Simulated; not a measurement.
# Ca2P3Ru: what a guessed cell relaxes into, part 2 of 2

Where does this trial cell of Ca2P3Ru go when cell and atoms are let free?

DFT PBE, scalar-relativistic, plane waves, PAW. The steps go on from the part before.

### Step 3. Final relaxation

The input, input.yaml:

```yaml
crystal:
  lattice:
    - [5.8587275, 0.0, 0.0]
    - [-2.92936375, 5.07380684, 0.0]
    - [0.0, 0.0, 4.14124414]
  atoms:
    - { symbol: Ca, position: [0.33333333, 0.66666667, 0.0] }
    - { symbol: Ca, position: [0.66666667, 0.33333333, 0.0] }
    - { symbol: P, position: [0.5, 0.0, 0.5] }
    - { symbol: P, position: [0.5, 0.5, 0.5] }
    - { symbol: P, position: [0.0, 0.5, 0.5] }
    - { symbol: Ru, position: [0.0, 0.0, 0.0] }
basis:
  ecutwfc: 420
kpoints:
  mp_grid: { grid: [9, 9, 10] }
hamiltonian:
  xc: pbe
scf:
  occupations: { method: gaussian, width: 0.1 }
output:
  forces: true
  stress: true
  eigenvalues: true
  write_density: true
  write_potential: true
  elf: true
  volumetric_format: npy
relax:
  adjacent_minimum: "off"
  f_tol: 0.01
  max_steps: 80
  cell: { stress_tol: 0.05 }
```

Started as:

```sh
dft run input.yaml --threads 1 --pin off --max-ram 2048MiB --backend cpu --events-out ev --progress --plain --runs-dir out
```

Output:

```text
Warning: RAYON_NUM_THREADS=1 ignored (pool sized by the plan → 1); use --threads N
Engine: dft, x86_64-unknown-linux-gnu
Pseudopotentials: kind: paw
Pseudopotential: Ca, paw, valence charge 10, recommended cutoff 420 eV (normal), Ca.paw
Pseudopotential: P, paw, valence charge 5, recommended cutoff 420 eV (normal), P.paw
Pseudopotential: Ru, paw, valence charge 16, recommended cutoff 420 eV (normal), Ru.paw
Functional definition: PBE
  parameter kappa = 0.804
  parameter beta = 0.06672455060314922
  exchange = pbe_x(kappa = kappa, mu = beta*pi^2/3)
  correlation = pbe_c(beta = beta)
Crystal: 6 atoms, lattice volume = 123.103 Å³
Basis set: ecut = 420 eV, 2353 PW (Γ), exchange–correlation on 80×80×60 points (8 copies of the dense FFT grid, shifted against one another)
Bands: 32, of which v1, the nominal top of the filled ones, is band 26 counted from 1 (25 counted from 0)
Symmetry: 24 space group operations
Space group: P6/mmm (ITA 191), of the structure as read, at distance tolerance 5.0e-5 Å
k-points: 72 of 810
Non-local potential: Ca, projectors of the file, l = 0: 3, l = 1: 2, l = 2: 2
Non-local potential: P, projectors of the file, l = 0: 2, l = 1: 2, l = 2: 2
Non-local potential: Ru, projectors of the file, l = 0: 3, l = 1: 2, l = 2: 2, l = 3: 1
PAW form: soft (Blöchl's): semilocal exchange-correlation on the pseudo side does not see the compensation charge
PAW one-centre angular grid: Ca, 110 points (default); XC on 64 Gauss nodes
PAW one-centre angular grid: P, 110 points (default); XC on 64 Gauss nodes
PAW one-centre angular grid: Ru, 590 points (default); XC on 64 Gauss nodes
Initial density: superposition of atomic densities (neutral atoms: chi_scale 0, normalization atom), corrected by the library's trained network
Initial wavefunctions: pseudopotential atomic-orbital guess
Functional: x = pbe(κ = 0.804, μ = 0.2195149727645171), c = pbe(β = 0.06672455060314922)
SCF iter   1: F=—  HF=-11776.287740 eV  |F-HF|=—  |Δ(HF+E_count)|=         —  Δρ=9.02e-3  dr2=2.97e-1  ethr=1.77e-3  ⟨swp⟩=10.1  Hψ=12278  notcnv=0
preconditioner: auto → Kerker (q_TF=auto, 2.356 Å⁻¹)  [metal: Δε(μ)=0.002 eV  Ē_g=10.585 eV  σ=0.100 eV  W_gap=0.01  n_scr=26 (ndim 8)  ℏωp=20.9 eV  f_vac=0.000  D(μ)=9.90/eV (n_scr^D=124)]
SCF iter   2: F=—  HF=-11776.275826 eV  |F-HF|=—  |Δ(HF+E_count)|=   1.19e-2  Δρ=6.13e-3  dr2=1.48e-1  ethr=5.83e-4  ⟨swp⟩=1.2  Hψ=2914  notcnv=0  defer=4
SCF iter   3: F=—  HF=-11776.267597 eV  |F-HF|=—  |Δ(HF+E_count)|=   8.23e-3  Δρ=2.73e-3  dr2=1.87e-2  ethr=2.90e-4  ⟨swp⟩=1.6  Hψ=2355  notcnv=0  defer=10
SCF iter   4: F=—  HF=-11776.266608 eV  |F-HF|=—  |Δ(HF+E_count)|=   9.89e-4  Δρ=7.66e-4  dr2=1.29e-3  ethr=3.67e-5  ⟨swp⟩=1.7  Hψ=2401  notcnv=0  defer=9
SCF iter   5: F=—  HF=-11776.266538 eV  |F-HF|=—  |Δ(HF+E_count)|=   7.04e-5  Δρ=2.25e-4  dr2=1.62e-4  ethr=2.54e-6  ⟨swp⟩=2.1  Hψ=2719  notcnv=0  defer=9
SCF iter   6: F=—  HF=-11776.266530 eV  |F-HF|=—  |Δ(HF+E_count)|=   7.66e-6  Δρ=1.05e-4  dr2=9.01e-6  ethr=3.18e-7  ⟨swp⟩=1.9  Hψ=2540  notcnv=0  defer=9
SCF iter   7: F=—  HF=-11776.266544 eV  |F-HF|=—  |Δ(HF+E_count)|=   1.41e-5  Δρ=2.66e-5  dr2=1.08e-6  ethr=1.77e-8  ⟨swp⟩=2.1  Hψ=3440  notcnv=0  defer=9
SCF iter   8: F=—  HF=-11776.266544 eV  |F-HF|=—  |Δ(HF+E_count)|=   8.32e-8  Δρ=1.13e-5  dr2=3.65e-7  ethr=2.12e-9  ⟨swp⟩=2.3  Hψ=3542  notcnv=0  defer=8
SCF iter   9: F=-11776.266544 eV  HF=-11776.266544 eV  |F-HF|=1.76e-8  |Δ(HF+E_count)|=   2.83e-8  Δρ=2.61e-6  dr2=2.32e-8  ethr=1.96e-10  ⟨swp⟩=14.8  Hψ=18764  notcnv=0
SCF 1 converged in 9 iterations: F = -11776.266544 eV  dr2 = 2.32e-8
relax step   1: F+E_penalty+E_count = -11776.26654391 eV  Δ(F+E_penalty+E_count) = +0.000e0 eV  max|allowed force component| = 3.469e-18 eV/Å  Δτ_max = 0.0000 Å  P = +4.025 GPa  Ω = 123.103 Å³  (9 SCF iters, dr2 threshold 1.00e-7 eV, accepted)
Crystal: 6 atoms, lattice volume = 126.013 Å³
Basis set: ecut = 420 eV, 2463 PW (Γ), exchange–correlation on 80×80×60 points (8 copies of the dense FFT grid, shifted against one another)
Initial density: handed on by an earlier stage of this run
Initial wavefunctions: those handed on with the density
iter 1 solved again at ethr=1.96e-3 eV; its pass at ethr=3.10e-3 eV (dr2=9.97e-1 eV) is discarded
SCF iter   1: F=—  HF=-11776.840290 eV  |F-HF|=—  |Δ(HF+E_count)|=         —  Δρ=1.62e-2  dr2=1.01e0  ethr=1.96e-3  ⟨swp⟩=1.1  Hψ=14544  notcnv=0
preconditioner: auto → Kerker (q_TF=auto, 2.346 Å⁻¹)  [metal: Δε(μ)=0.001 eV  Ē_g=10.563 eV  σ=0.100 eV  W_gap=0.01  n_scr=26 (ndim 8)  ℏωp=20.7 eV  f_vac=0.000  D(μ)=7.73/eV (n_scr^D=82)]
SCF iter   2: F=—  HF=-11776.784914 eV  |F-HF|=—  |Δ(HF+E_count)|=   5.54e-2  Δρ=7.57e-3  dr2=2.53e-1  ethr=1.96e-3  ⟨swp⟩=1.3  Hψ=2342  notcnv=0
SCF iter   3: F=—  HF=-11776.762492 eV  |F-HF|=—  |Δ(HF+E_count)|=   2.24e-2  Δρ=1.94e-3  dr2=8.50e-3  ethr=4.95e-4  ⟨swp⟩=1.6  Hψ=2481  notcnv=0
SCF iter   4: F=—  HF=-11776.760710 eV  |F-HF|=—  |Δ(HF+E_count)|=   1.78e-3  Δρ=5.86e-4  dr2=5.32e-4  ethr=1.67e-5  ⟨swp⟩=2.0  Hψ=3285  notcnv=0  defer=5
SCF iter   5: F=—  HF=-11776.760614 eV  |F-HF|=—  |Δ(HF+E_count)|=   9.60e-5  Δρ=1.84e-4  dr2=5.40e-5  ethr=1.04e-6  ⟨swp⟩=2.0  Hψ=4057  notcnv=0  defer=5
SCF iter   6: F=—  HF=-11776.760614 eV  |F-HF|=—  |Δ(HF+E_count)|=   2.35e-7  Δρ=4.19e-5  dr2=2.03e-6  ethr=1.06e-7  ⟨swp⟩=2.2  Hψ=2830  notcnv=0  defer=5
SCF iter   7: F=-11776.760614 eV  HF=-11776.760615 eV  |F-HF|=1.53e-7  |Δ(HF+E_count)|=   2.95e-7  Δρ=1.28e-5  dr2=3.84e-7  ethr=1.18e-9  ⟨swp⟩=15.8  Hψ=19004  notcnv=0
SCF 2 converged in 7 iterations: F = -11776.760614 eV  dr2 = 3.84e-7
relax step   2: F+E_penalty+E_count = -11776.76061442 eV  Δ(F+E_penalty+E_count) = -4.941e-1 eV  max|allowed force component| = 3.759e-18 eV/Å  Δτ_max = 0.0000 Å  P = +0.729 GPa  Ω = 126.013 Å³  energy of the carried Pulay correction = -3.086e-4 eV  (7 SCF iters, dr2 threshold 6.00e-7 eV, accepted)
Crystal: 6 atoms, lattice volume = 123.154 Å³
Basis set: ecut = 420 eV, 2391 PW (Γ), exchange–correlation on 80×80×60 points (8 copies of the dense FFT grid, shifted against one another)
iter 1 solved again at ethr=2.67e-4 eV; its pass at ethr=3.10e-3 eV (dr2=1.36e-1 eV) is discarded
SCF iter   1: F=—  HF=-11777.190914 eV  |F-HF|=—  |Δ(HF+E_count)|=         —  Δρ=6.42e-3  dr2=1.41e-1  ethr=2.67e-4  ⟨swp⟩=1.5  Hψ=14972  notcnv=0
preconditioner: auto → Kerker (q_TF=auto, 2.355 Å⁻¹)  [metal: Δε(μ)=0.004 eV  Ē_g=5.504 eV  σ=0.100 eV  W_gap=0.02  n_scr=26 (ndim 8)  ℏωp=17.4 eV  f_vac=0.000  D(μ)=7.19/eV (n_scr^D=70)]
SCF iter   2: F=—  HF=-11777.179860 eV  |F-HF|=—  |Δ(HF+E_count)|=   1.11e-2  Δρ=3.94e-3  dr2=5.85e-2  ethr=2.67e-4  ⟨swp⟩=1.2  Hψ=2339  notcnv=0
SCF iter   3: F=—  HF=-11777.171677 eV  |F-HF|=—  |Δ(HF+E_count)|=   8.18e-3  Δρ=6.66e-4  dr2=4.46e-4  ethr=1.15e-4  ⟨swp⟩=1.9  Hψ=2661  notcnv=0
SCF iter   4: F=—  HF=-11777.171666 eV  |F-HF|=—  |Δ(HF+E_count)|=   1.05e-5  Δρ=1.80e-4  dr2=6.53e-5  ethr=8.75e-7  ⟨swp⟩=2.1  Hψ=4192  notcnv=0
SCF iter   5: F=—  HF=-11777.171675 eV  |F-HF|=—  |Δ(HF+E_count)|=   8.59e-6  Δρ=7.75e-5  dr2=1.94e-5  ethr=1.28e-7  ⟨swp⟩=2.0  Hψ=2653  notcnv=0
SCF iter   6: F=—  HF=-11777.171676 eV  |F-HF|=—  |Δ(HF+E_count)|=   1.20e-6  Δρ=4.84e-5  dr2=2.15e-6  ethr=3.80e-8  ⟨swp⟩=2.0  Hψ=2659  notcnv=0
SCF iter   7: F=-11777.171676 eV  HF=-11777.171676 eV  |F-HF|=1.54e-7  |Δ(HF+E_count)|=   3.86e-8  Δρ=1.89e-5  dr2=4.42e-7  ethr=1.18e-9  ⟨swp⟩=13.3  Hψ=18096  notcnv=0
SCF 3 converged in 7 iterations: F = -11777.171676 eV  dr2 = 4.42e-7
relax step   3: F+E_penalty+E_count = -11777.17167584 eV  Δ(F+E_penalty+E_count) = -4.111e-1 eV  max|allowed force component| = 1.735e-17 eV/Å  Δτ_max = 0.0000 Å  P = -0.128 GPa  Ω = 123.154 Å³  energy of the carried Pulay correction = +4.302e-6 eV  (7 SCF iters, dr2 threshold 6.00e-7 eV, accepted)
[... 13 lines left out ...]
relax step   4: F+E_penalty+E_count = -11777.34394173 eV  Δ(F+E_penalty+E_count) = -1.723e-1 eV  max|allowed force component| = 6.014e-17 eV/Å  Δτ_max = 0.0000 Å  P = +0.996 GPa  Ω = 117.225 Å³  energy of the carried Pulay correction = +6.709e-4 eV  (8 SCF iters, dr2 threshold 6.00e-7 eV, accepted)
[... 12 lines left out ...]
relax step   5: F+E_penalty+E_count = -11777.34887024 eV  Δ(F+E_penalty+E_count) = -4.929e-3 eV  max|allowed force component| = 3.585e-17 eV/Å  Δτ_max = 0.0000 Å  P = -0.269 GPa  Ω = 119.325 Å³  energy of the carried Pulay correction = +4.340e-4 eV  (7 SCF iters, dr2 threshold 6.00e-7 eV, accepted)
[... 12 lines left out ...]
relax step   6: F+E_penalty+E_count = -11777.34941731 eV  Δ(F+E_penalty+E_count) = -5.471e-4 eV  max|allowed force component| = 6.476e-17 eV/Å  Δτ_max = 0.0000 Å  P = -0.007 GPa  Ω = 118.903 Å³  energy of the carried Pulay correction = +4.812e-4 eV  (6 SCF iters, dr2 threshold 5.07e-7 eV, accepted)
[... 14 lines left out ...]
relax step   7: F+E_penalty+E_count = -11777.36210212 eV  Δ(F+E_penalty+E_count) = -1.268e-2 eV  max|allowed force component| = 6.014e-17 eV/Å  Δτ_max = 0.0000 Å  P = +0.183 GPa  Ω = 118.903 Å³  stress off target by 5.16e-1 GPa  SCF on the basis re-selected at this cell (its energy is not comparable with the rows above)  (8 SCF iters)
[... 13 lines left out ...]
relax step   8: F+E_penalty+E_count = -11777.36287611 eV  Δ(F+E_penalty+E_count) = -7.740e-4 eV  max|allowed force component| = 3.585e-17 eV/Å  Δτ_max = 0.0000 Å  P = +0.015 GPa  Ω = 119.090 Å³  energy of the carried Pulay correction = -2.473e-5 eV  (6 SCF iters, dr2 threshold 6.00e-7 eV, accepted)
[... 11 lines left out ...]
relax step   9: F+E_penalty+E_count = -11777.36289214 eV  Δ(F+E_penalty+E_count) = -1.603e-5 eV  max|allowed force component| = 3.354e-17 eV/Å  Δτ_max = 0.0000 Å  P = +0.001 GPa  Ω = 119.093 Å³  energy of the carried Pulay correction = -2.571e-5 eV  (6 SCF iters, dr2 threshold 1.05e-8 eV, accepted)
Basis set: ecut = 420 eV, 2279 PW (Γ), exchange–correlation on 72×72×72 points (8 copies of the dense FFT grid, shifted against one another)
iter 1 solved again at ethr=1.59e-5 eV; its pass at ethr=3.10e-3 eV (dr2=8.11e-3 eV) is discarded
SCF iter   1: F=—  HF=-11777.362880 eV  |F-HF|=—  |Δ(HF+E_count)|=         —  Δρ=1.22e-5  dr2=5.80e-8  ethr=1.59e-5  ⟨swp⟩=2.4  Hψ=15791  notcnv=0
eigensolver tolerance schedule: the retry pair's looser diagonalisation over-reported the residual by 139767.16 of it (diagonalisation noise at an unbounded share of the residual, at the tolerance the schedule requests for it); recorded, not acted on — ethr = c·dr2/N_el stays at c = 1.0e-1
preconditioner: auto → Kerker (q_TF=auto, 2.369 Å⁻¹)  [metal: Δε(μ)=0.011 eV  Ē_g=5.693 eV  σ=0.100 eV  W_gap=0.06  n_scr=26 (ndim 8)  ℏωp=17.7 eV  f_vac=0.000  D(μ)=7.57/eV (n_scr^D=70)]
SCF iter   2: F=—  HF=-11777.362919 eV  |F-HF|=—  |Δ(HF+E_count)|=   3.98e-5  Δρ=5.96e-6  dr2=1.50e-8  ethr=1.14e-10  ⟨swp⟩=4.2  Hψ=7027  notcnv=0
SCF iter   3: F=—  HF=-11777.362919 eV  |F-HF|=—  |Δ(HF+E_count)|=   1.65e-8  Δρ=3.92e-6  dr2=4.98e-9  ethr=2.95e-11  ⟨swp⟩=1.1  Hψ=2320  notcnv=0
SCF iter   4: F=—  HF=-11777.362920 eV  |F-HF|=—  |Δ(HF+E_count)|=   1.70e-8  Δρ=1.72e-6  dr2=1.31e-9  ethr=9.76e-12  ⟨swp⟩=2.4  Hψ=3505  notcnv=0
SCF iter   5: F=—  HF=-11777.362920 eV  |F-HF|=—  |Δ(HF+E_count)|=   1.50e-9  Δρ=6.43e-7  dr2=2.20e-10  ethr=2.57e-12  ⟨swp⟩=1.5  Hψ=2867  notcnv=0
SCF iter   6: F=-11777.362920 eV  HF=-11777.362920 eV  |F-HF|=2.18e-11  |Δ(HF+E_count)|=  2.91e-11  Δρ=3.22e-7  dr2=5.52e-11  ethr=1.00e-12  ⟨swp⟩=8.8  Hψ=12963  notcnv=0
SCF 10 converged in 6 iterations: F = -11777.362920 eV  dr2 = 5.52e-11
relax step  10: F+E_penalty+E_count = -11777.36291952 eV  Δ(F+E_penalty+E_count) = -2.738e-5 eV  max|allowed force component| = 3.354e-17 eV/Å  Δτ_max = 0.0000 Å  P = +0.001 GPa  Ω = 119.093 Å³  stress off target by 2.50e-3 GPa  SCF on the basis re-selected at this cell (its energy is not comparable with the rows above)  (6 SCF iters)
basis re-selected at this cell: Δ(F+E_penalty+E_count) = -2.738e-5 eV, ΔP = +0.000 GPa vs the last step (what re-selecting the basis moved, of the pressure what is left beyond the Pulay correction that the steps carried, after the strain that the cell walked since its last selection, with what the two solves' SCF thresholds leave and, on support functions, any second-order correction that the steps lacked; it is no measure of the basis error at this ecutwfc). The dense FFT grid was sized anew with the basis: this SCF ran on 36×36×36 points, the steps before it on 36×36×32, so part of this shift can come from that change (see relax.cell in the input reference). This SCF's stress stands 2.50e-3 GPa from its target on what of the cell is left free (relax.cell.stress_tol is 5.00e-2 GPa) and its largest allowed force component is 3.35e-17 eV/Å (relax.f_tol is 1.00e-2 eV/Å): within both
SCF converged after 6 iterations
Free energy (F): -11777.362920 eV
Harris-Foulkes:  -11777.362920 eV  (|F-HF|=2.18e-11)
Internal energy: -11777.325085 eV  (E = F + TS)
E sigma→0 (E₀):  -11777.344002 eV
Entropy (-TS):   -0.037834 eV (-6.306 meV/atom)
Fermi energy:    9.564001 eV
--- Per-component energies (eV) ---
  E_band       = -416.518623
  E_kinetic    = 1286.075347
  E_local      = -3770.082832  (includes V_loc(G=0)·N_el)
  E_nonlocal   = 578.677326
  E_hartree    = 1313.854585
  E_xc         = -647.441249
  E_vxc        = -761.238446  (∫ρ·V_xc dr)
  E_paw        = -6888.300528  (= ΣΔE_a)
  E_vpaw       = -377.659246  (= ΣTr[D̂ρ^β])
  E_aug_tail   = -0.000181  (compensation charges beyond the density's cutoff)
  E_ewald      = -3650.107554
  E_smearing   = -0.037834  (= −TS)
  E_closure    = -0.000000  (closes the sum)
  Σ components = -11777.362920   (vs F -11777.362920, Δ=0.00e0)
--- Forces (eV/Å), atoms counted from 1 ---
  atom   1  Ca    -0.00000000    -0.00000000     0.00000000
  atom   2  Ca     0.00000000     0.00000000    -0.00000000
  atom   3  P      0.00000000    -0.00000000     0.00000000
  atom   4  P     -0.00000000     0.00000000     0.00000000
  atom   5  P      0.00000000    -0.00000000     0.00000000
  atom   6  Ru     0.00000000     0.00000000     0.00000000
  max |Σ_I F_I| component: 4.63e-18 eV/Å
--- Stress (GPa, compression-positive) ---
        0.000761       0.000000       0.000000
       -0.000000       0.000761       0.000000
        0.000000       0.000000       0.002496
  P = ⅓ Tr σ = 0.0013 GPa (0.013 kbar)
--- Band table (eV; the first three rows and the last of 72) ---
  k-point 0: bands = ["-61.7995", "-31.9514", "-31.8058", "-31.8058", "-30.3415", "-30.2126", "-11.6760", "-11.6760", "-11.4877", "-11.3153", "-11.2033", "-11.2033", "-3.1633", "1.5587", "1.5587", "3.0992", "5.9546", "5.9546", "6.3521", "7.4889", "8.0643", "8.0643", "8.7721", "8.7721", "8.8862", "8.9917", "8.9917", "12.4291", "12.4291", "13.3431", "13.3431", "13.7960"]
  k-point 1: bands = ["-61.7995", "-31.9514", "-31.8058", "-31.8058", "-30.3414", "-30.2126", "-11.6753", "-11.6753", "-11.4950", "-11.3180", "-11.2031", "-11.2031", "-3.1197", "1.5395", "1.5395", "3.1443", "5.9276", "5.9276", "6.0072", "7.7841", "8.0539", "8.0539", "8.8396", "8.8396", "8.9520", "9.0758", "9.0758", "12.2397", "12.2397", "13.3788", "13.3788", "13.8036"]
  k-point 2: bands = ["-61.7995", "-31.9515", "-31.8058", "-31.8058", "-30.3412", "-30.2125", "-11.6735", "-11.6735", "-11.5142", "-11.3251", "-11.2026", "-11.2026", "-3.0027", "1.4901", "1.4901", "3.2664", "5.4105", "5.8603", "5.8603", "8.0332", "8.0332", "8.2261", "9.0242", "9.0242", "9.1766", "9.2948", "9.2948", "11.8601", "11.8601", "13.4873", "13.4873", "13.5182"]
  k-point 71: bands = ["-61.7995", "-31.9517", "-31.8076", "-31.8076", "-30.2745", "-30.2745", "-11.7370", "-11.4526", "-11.4526", "-11.4365", "-11.4365", "-11.1337", "-1.3762", "-1.3762", "0.7860", "6.0777", "6.0777", "6.5334", "6.5334", "7.5541", "7.6541", "8.7215", "8.7215", "8.9074", "9.2681", "9.2681", "9.9064", "10.9635", "11.2269", "11.2269", "12.4506", "12.4506"]
--- Relaxed structure (8 steps of the walk, 8 accepted, 2 SCFs on fresh bases) ---
  F+E_penalty+E_count = -11777.36291952 eV   max|allowed force component| = 3.354e-17 eV/Å   (the final SCF, on the basis selected at the relaxed cell)
  cell:  # Å, volume = 119.0929 Å³
    - [5.351211969285585, 0.0, -3.7803891902450884e-35]
    - [-2.6756059846427926, 4.634285506436671, -3.156793736744769e-33]
    - [-2.672169783400264e-35, -2.592004689898251e-33, 4.8023189901918295]
  atoms:
    - { symbol: Ca, position: [0.33333333333333337, 0.6666666666666667, 8.552847072295026e-50] }
    - { symbol: Ca, position: [0.6666666666666667, 0.33333333333333337, 4.276423536147513e-50] }
    - { symbol: P, position: [0.5, 7.916213031817367e-36, 0.5] }
    - { symbol: P, position: [0.5, 0.5, 0.5] }
    - { symbol: P, position: [1.4232442220849715e-34, 0.5, 0.5] }
    - { symbol: Ru, position: [9.006920537181588e-35, -2.2035244391375087e-35, 0.0] }
```

It took 2.8 min on 1 thread of AMD EPYC 7R43 (Zen 3), shared host; peak memory 0.68 GiB.

Relaxation path:

| step | energy from step 1 (eV/cell) | largest force component (eV/Å) | pressure (GPa) | volume (Å³) |
| --- | --- | --- | --- | --- |
| 1 | 0.0000 | 0.0000 | 4.02 | 123.10 |
| 2 | -0.4941 | 0.0000 | 0.73 | 126.01 |
| 3 | -0.9051 | 0.0000 | -0.13 | 123.15 |
| 4 | -1.0774 | 0.0000 | 1.00 | 117.22 |
| 5 | -1.0823 | 0.0000 | -0.27 | 119.33 |
| 6 | -1.0829 | 0.0000 | -0.01 | 118.90 |
| 7 | -1.0956 | 0.0000 | 0.18 | 118.90 |
| 8 | -1.0963 | 0.0000 | 0.02 | 119.09 |
| 9 | -1.0963 | 0.0000 | 0.00 | 119.09 |
| 10 | -1.0964 | 0.0000 | 0.00 | 119.09 |

Step 1 is the start. Steps 7, 10 each repeat the geometry before them on a plane-wave basis chosen anew, so the energy can jump there without any move.

|  | before | after | change |
| --- | --- | --- | --- |
| a (Å) | 5.859 | 5.351 | -8.7 % |
| b (Å) | 5.859 | 5.351 | -8.7 % |
| c (Å) | 4.141 | 4.802 | +16.0 % |
| volume (Å³/atom) | 20.52 | 19.85 | -3.3 % |
| shortest distance (Å) | 2.674 | 2.676 | +0.1 % |
| space group (0.01 Å) | P6/mmm | P6/mmm | same |

The run keeps the 24 symmetry operations of the start, so it could not have lowered the symmetry.

Density in a lattice plane of the grid's cell (edges 5.35 and 5.35 Å, at 0.000 of the third edge), which holds Ca and Ru.

Ten even steps from ' ' (0.07 e/Å³) to '@' (10.12 e/Å³):
```
@@##==..                                ::==##@@
++--..                                  ::==****
..                                      ..::--::
                ..::::..                    ..  
            ..::======::..                      
          ..--++****==::..                      
          ::==****++--..                        
        ..::==++++--..                          
        ..::----::..                            
          ......                  ......        
                              ..::----::..      
                            ..--++++==::..      
                          ..--++****==::        
                        ..::==****++--..        
                        ..::======::..          
    ..                    ..::::..              
..::--::..                                      
++****==::                                  ..--
@@@@##==::                                ..==##
@@@@##--..                              ..--##@@
```
Columns run along the first of these edges and rows up along the second, over one cell in 24 and 20 even steps from the bottom left corner. Atoms in the plane (fractional): Ca at (0.33, 0.67), Ca at (0.67, 0.33), Ru at (0.00, 1.00).

ELF in the same plane.

Ten even steps from '0' (0.03) to '9' (0.85):
```
467643321000000123346764
775433100122100123346777
654321014677520023345677
433211379999841023344554
332114899999841023333333
321048999999730123333333
210279998999510122111122
000489999996200000000000
001489999861000012332100
000368886310001368886300
000123321000016899998410
000000000000269999998400
222111122101599989997201
333333332103799999984012
333333332014899999841123
445544332014899997311233
677654332002577641012345
777764332100122100133457
446764332100000012334676
147754332100000123345774
```
Columns run along the first of these edges and rows up along the second, over one cell in 24 and 20 even steps from the bottom left corner. Atoms in the plane (fractional): Ca at (0.33, 0.67), Ca at (0.67, 0.33), Ru at (0.00, 1.00).

Both are smooth fields of the valence electrons: close to the nuclei they are not physical.

Outside the cores ELF peaks at 0.92 beside P, off the lines to its neighbours, 1.1 Å from P.

### Step 4. What came out

This closing draws on all 2 parts. Changes of volume or cell count from the first structure of part 1.

| quantity | value |
| --- | --- |
| symmetry at the end (tolerance 0.05 Å) | space group P6/mmm (No. 191) |
| conventional cell | a = 5.351 Å, b = 5.351 Å, c = 4.802 Å, α = 90.00°, β = 90.00°, γ = 120.00° |
| volume | 19.85 Å³/atom |
| energy over the elements, black P | +0.35 eV/atom |
| gap on the mesh | none (metal) |

**Reading.** The space group P6/mmm (No. 191) is kept, and the volume per atom shrinks by 3.3 % from the first guess. With a positive formation energy it can't be a ground state. No finished test with a distortion of lower symmetry is shown, so the end may be a saddle point.
